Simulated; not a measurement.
**CH4BF2Ga: inputs that go wrong**

Aim: try 3 inputs for CH4BF2Ga as typed, read how each ends, and find what has to change.

Program: an electronic-structure code, Gaussian basis. Level of theory: the settings change from run to run. These are calculated values, not measurements.

### Step 1. The molecule

An earlier PBE0-D4 in a triple-zeta def2 set relaxation fixed the geometry.

9 atoms, charge 0, spin multiplicity 1.

Atoms are counted from 1 here; the program's logs count them from 0.

Bond lengths: B1–C2 1.462 Å, B1–Ga5 2.141 Å, B1–H6 1.189 Å, B1–H7 1.220 Å, C2–F3 1.314 Å, C2–F4 1.315 Å, Ga5–H8 1.564 Å, Ga5–H9 1.564 Å. Angles: C2–B1–Ga5 88.3°, C2–B1–H6 121.3°, C2–B1–H7 114.8°, Ga5–B1–H6 109.0°, Ga5–B1–H7 78.7°, H6–B1–H7 123.4°, B1–C2–F3 125.3°, B1–C2–F4 126.9°, F3–C2–F4 107.8°, B1–Ga5–H8 123.0°, B1–Ga5–H9 110.9°, H8–Ga5–H9 125.2°.

### Step 2. Attempt 1

The input, in.yaml:

```yaml
crystal:
  periodic: [false, false, false]
  atoms:
    - {symbol: B, position_ang: [0.205909, 0.897785, -0.412244]}
    - {symbol: C, position_ang: [0.148081, -0.321787, -1.216053]}
    - {symbol: F, position_ang: [-0.825237, -0.645382, -2.037043]}
    - {symbol: F, position_ang: [1.039976, -1.287189, -1.250132]}
    - {symbol: Ga, position_ang: [-0.318473, -0.279173, 1.297512]}
    - {symbol: H, position_ang: [-0.596731, 1.765284, -0.545462]}
    - {symbol: H, position_ang: [1.209639, 1.011555, 0.272170]}
    - {symbol: H, position_ang: [0.242987, -1.717509, 1.547633]}
    - {symbol: H, position_ang: [-1.106141, 0.576427, 2.343628]}
basis:
  gaussian: {orbitals: def2-SVPD}
total_charge: -1
magnetization: {spin_polarized: true, initial_magnetization: 1}
hamiltonian: {xc: {name: B3LYP}, dispersion: d4}
accuracy: high
charge: 1
output: {forces: true}
```

On the command line:

```
dft run in.yaml --threads 4 --pin off --events-out ev --progress --plain --max-ram 10444MiB
```

Output:

```text
Error: YAML parse error: error: line 19 column 1: unknown field `charge`, expected one of crystal, accuracy, basis, kpoints, hamiltonian, magnetization, projection, total_charge, correlation, batch, efield, external_charges, scf, relax, neb, saddle, md, ramp, phonons, dielectric, real_time, elastic, magnetic_configurations, gw, evaluate, workflow, output, checkpoint, execution
  --> <input>:19:1
   |
17 | hamiltonian: {xc: {name: B3LYP}, dispersion: d4}
18 | accuracy: high
19 | charge: 1
   | ^ unknown field `charge`, expected one of crystal, accuracy, basis, kpoints, hamiltonian, magnetization, projection, total_charge, correlation, batch, efield, external_charges, scf, relax, neb, saddle, md, ramp, phonons, dielectric, real_time, elastic, magnetic_configurations, gw, evaluate, workflow, output, checkpoint, execution
20 | output: {forces: true}
   |
```

Run time: 0.05 s. Hardware: 4 threads of AMD EPYC 7B13, shared host.

What is wrong: The program refused the input. The input holds a key that doesn't belong there. It also asks for charge -1 and multiplicity 2, another species or state than the molecule above. Fix: remove the key, or spell it as the input reference has it, and set charge and spin to those of the species named.

### Step 3. Attempt 2

The input, in.yaml:

```yaml
crystal:
  periodic: [false, false, false]
  atoms:
    - {symbol: B, position_ang: [0.205909, 0.897785, -0.412244]}
    - {symbol: C, position_ang: [0.148081, -0.321787, -1.216053]}
    - {symbol: F, position_ang: [-0.825237, -0.645382, -2.037043]}
    - {symbol: F, position_ang: [1.039976, -1.287189, -1.250132]}
    - {symbol: Ga, position_ang: [-0.318473, -0.279173, 1.297512]}
    - {symbol: H, position_ang: [-0.596731, 1.765284, -0.545462]}
    - {symbol: H, position_ang: [1.209639, 1.011555, 0.272170]}
    - {symbol: H, position_ang: [-1.106141, 0.576427, 2.643628]}
    - {symbol: H, position_ang: [-1.106141, 0.576427, 2.343628]}
basis:
  gaussian: {orbitals: def2-TZVPD}
hamiltonian: {xc: {name: r2SCANh}, pseudopotentials: {relativity: scalar}}
output: {forces: true}
```

Same command.

Output, shortened:

```text
Functional definition: r2SCANh
  name "r2SCANh"
  cite "Bursch, Neugebauer, Ehlert & Grimme, J. Chem. Phys. 156, 134105 (2022) doi:10.1063/5.0086040"
  cite "Furness, Kaplan, Ning, Perdew & Sun, J. Phys. Chem. Lett. 11, 8208 (2020) doi:10.1021/acs.jpclett.0c02405"
  cite "Furness, Kaplan, Ning, Perdew & Sun, J. Phys. Chem. Lett. 11, 9248 (2020) doi:10.1021/acs.jpclett.0c03077"
  parent r2scan
[...]
1344 factors; their error is unknown
[...]
mean field -59987.60918744 eV, -2204.5039765765 hartree, gradient 2.8e-5 eV, S^2 0.000000; 0 other end points of the search recorded, 0 dependent functions left out
[...]
reference -59987.60920611 eV, -2204.5039772627 hartree; 32, 32 occupied and 212, 212 virtual orbitals, 1344 factors
Total energy: -59987.60920611 eV, -2204.5039772627 hartree
Relativity: scalar
Atom 0 at     0.205909     0.897785    -0.412244 Å, force     0.125696     0.001156    -0.277815 eV/Å
Atom 1 at     0.148081    -0.321787    -1.216053 Å, force     0.322671     1.285864    -0.708452 eV/Å
Atom 2 at    -0.825237    -0.645382    -2.037043 Å, force    -0.359776    -0.212599    -0.090164 eV/Å
Atom 3 at     1.039976    -1.287189    -1.250132 Å, force     0.035491    -0.260711     0.368805 eV/Å
Atom 4 at    -0.318473    -0.279173     1.297512 Å, force     2.533397    -4.294149    -2.260777 eV/Å
Atom 5 at    -0.596731     1.765284    -0.545462 Å, force    -0.066325     0.053340    -0.031371 eV/Å
Atom 6 at     1.209639     1.011555     0.272170 Å, force    -0.127814     0.078640    -0.086398 eV/Å
Atom 7 at    -1.106141     0.576427     2.643628 Å, force    -0.811178     1.221218   115.282681 eV/Å
Atom 8 at    -1.106141     0.576427     2.343628 Å, force    -1.652162     2.127240  -112.196509 eV/Å
Dipole moment:    -0.298469     0.284099     0.582048 e Å
```

It took 7 s on 4 threads of AMD EPYC 7B13, shared host; peak memory 0.78 GiB.

**Diagnosis.** It ended without an error, which proves nothing about the input. One atom was put on top of another. The shortest distance is 0.30 Å (H8–H9), against 1.19 Å in the relaxed molecule. Its energy is no property of the relaxed molecule. To mend it, restore the atom's position.

### Step 4. Attempt 3

The input, in.yaml:

```yaml
crystal:
  periodic: [false, false, false]
  atoms:
    - {symbol: B, position_ang: [0.205909, 0.897785, -0.412244]}
    - {symbol: C, position_ang: [0.148081, -0.321787, -1.216053]}
    - {symbol: F, position_ang: [-0.825237, -0.645382, -2.037043]}
    - {symbol: F, position_ang: [1.039976, -1.287189, -1.250132]}
    - {symbol: Ga, position_ang: [-0.318473, -0.279173, 1.297512]}
    - {symbol: H, position_ang: [-0.596731, 1.765284, -0.545462]}
    - {symbol: H, position_ang: [1.209639, 1.011555, 0.272170]}
    - {symbol: H, position_ang: [0.242987, -1.717509, 1.547633]}
    - {symbol: H, position_ang: [-1.106141, 0.576427, 2.343628]}
basis:
  gaussian: {orbitals: STO-3G, fitting: {mean_field: def2-universal-jkfit}}
hamiltonian: {xc: {name: wB97X-D}}
scf: {lower_state_search: off}
```

Same command.

Output:

```text
Error: YAML parse error: error: line 15 column 19: hamiltonian.xc: no functional is named "wB97X-D"; the names, which are not case-sensitive, are SVWN5, SPW92, PBE, PBE0, PBEsol, revPBE, revPBE0, RPBE, rPW86-PBE, HSE06, wPBEh, LC-wPBE, HISS, HF, BLYP, B3LYP, B3LYP5, BHLYP, CAM-B3LYP, r2SCAN, r2SCANh, r2SCAN0, r2SCAN50, B97, wB97, wB97X, wB97X-V, B97M-V, wB97M-V, B2PLYP, B2GP-PLYP, PBE0-DH, PBE-QIDH
  --> <input>:15:19
   |
13 | basis:
14 |   gaussian: {orbitals: STO-3G, fitting: {mean_field: def2-universal-jkfit}}
15 | hamiltonian: {xc: {name: wB97X-D}}
   |                   ^ hamiltonian.xc: no functional is named "wB97X-D"; the names, which are not case-sensitive, are SVWN5, SPW92, PBE, PBE0, PBEsol, revPBE, revPBE0, RPBE, rPW86-PBE, HSE06, wPBEh, LC-wPBE, HISS, HF, BLYP, B3LYP, B3LYP5, BHLYP, CAM-B3LYP, r2SCAN, r2SCANh, r2SCAN0, r2SCAN50, B97, wB97, wB97X, wB97X-V, B97M-V, wB97M-V, B2PLYP, B2GP-PLYP, PBE0-DH, PBE-QIDH
16 | scf: {lower_state_search: off}
   |
```

It took 0.05 s on 4 threads of AMD EPYC 7B13, shared host.

**Diagnosis.** The program refused the input. The method's name isn't one that the program takes here. To mend it, name a functional that the program knows.

### Step 5. Summary

```csv
attempt,level,ended,cause,time
1,B3LYP/def2-SVPD,refused,the input holds a key that doesn't belong there,0.05 s
2,r2SCANh/def2-TZVPD,converged,one atom was put on top of another,7 s
3,wB97X-D/STO-3G,refused,the method's name isn't one that the program takes here,0.05 s
```

2 refused, 1 converged. A refusal costs next to no computing time. The dangerous case is the input that converges on a wrong geometry, charge, spin, basis or grid: often only a look at the input shows it.
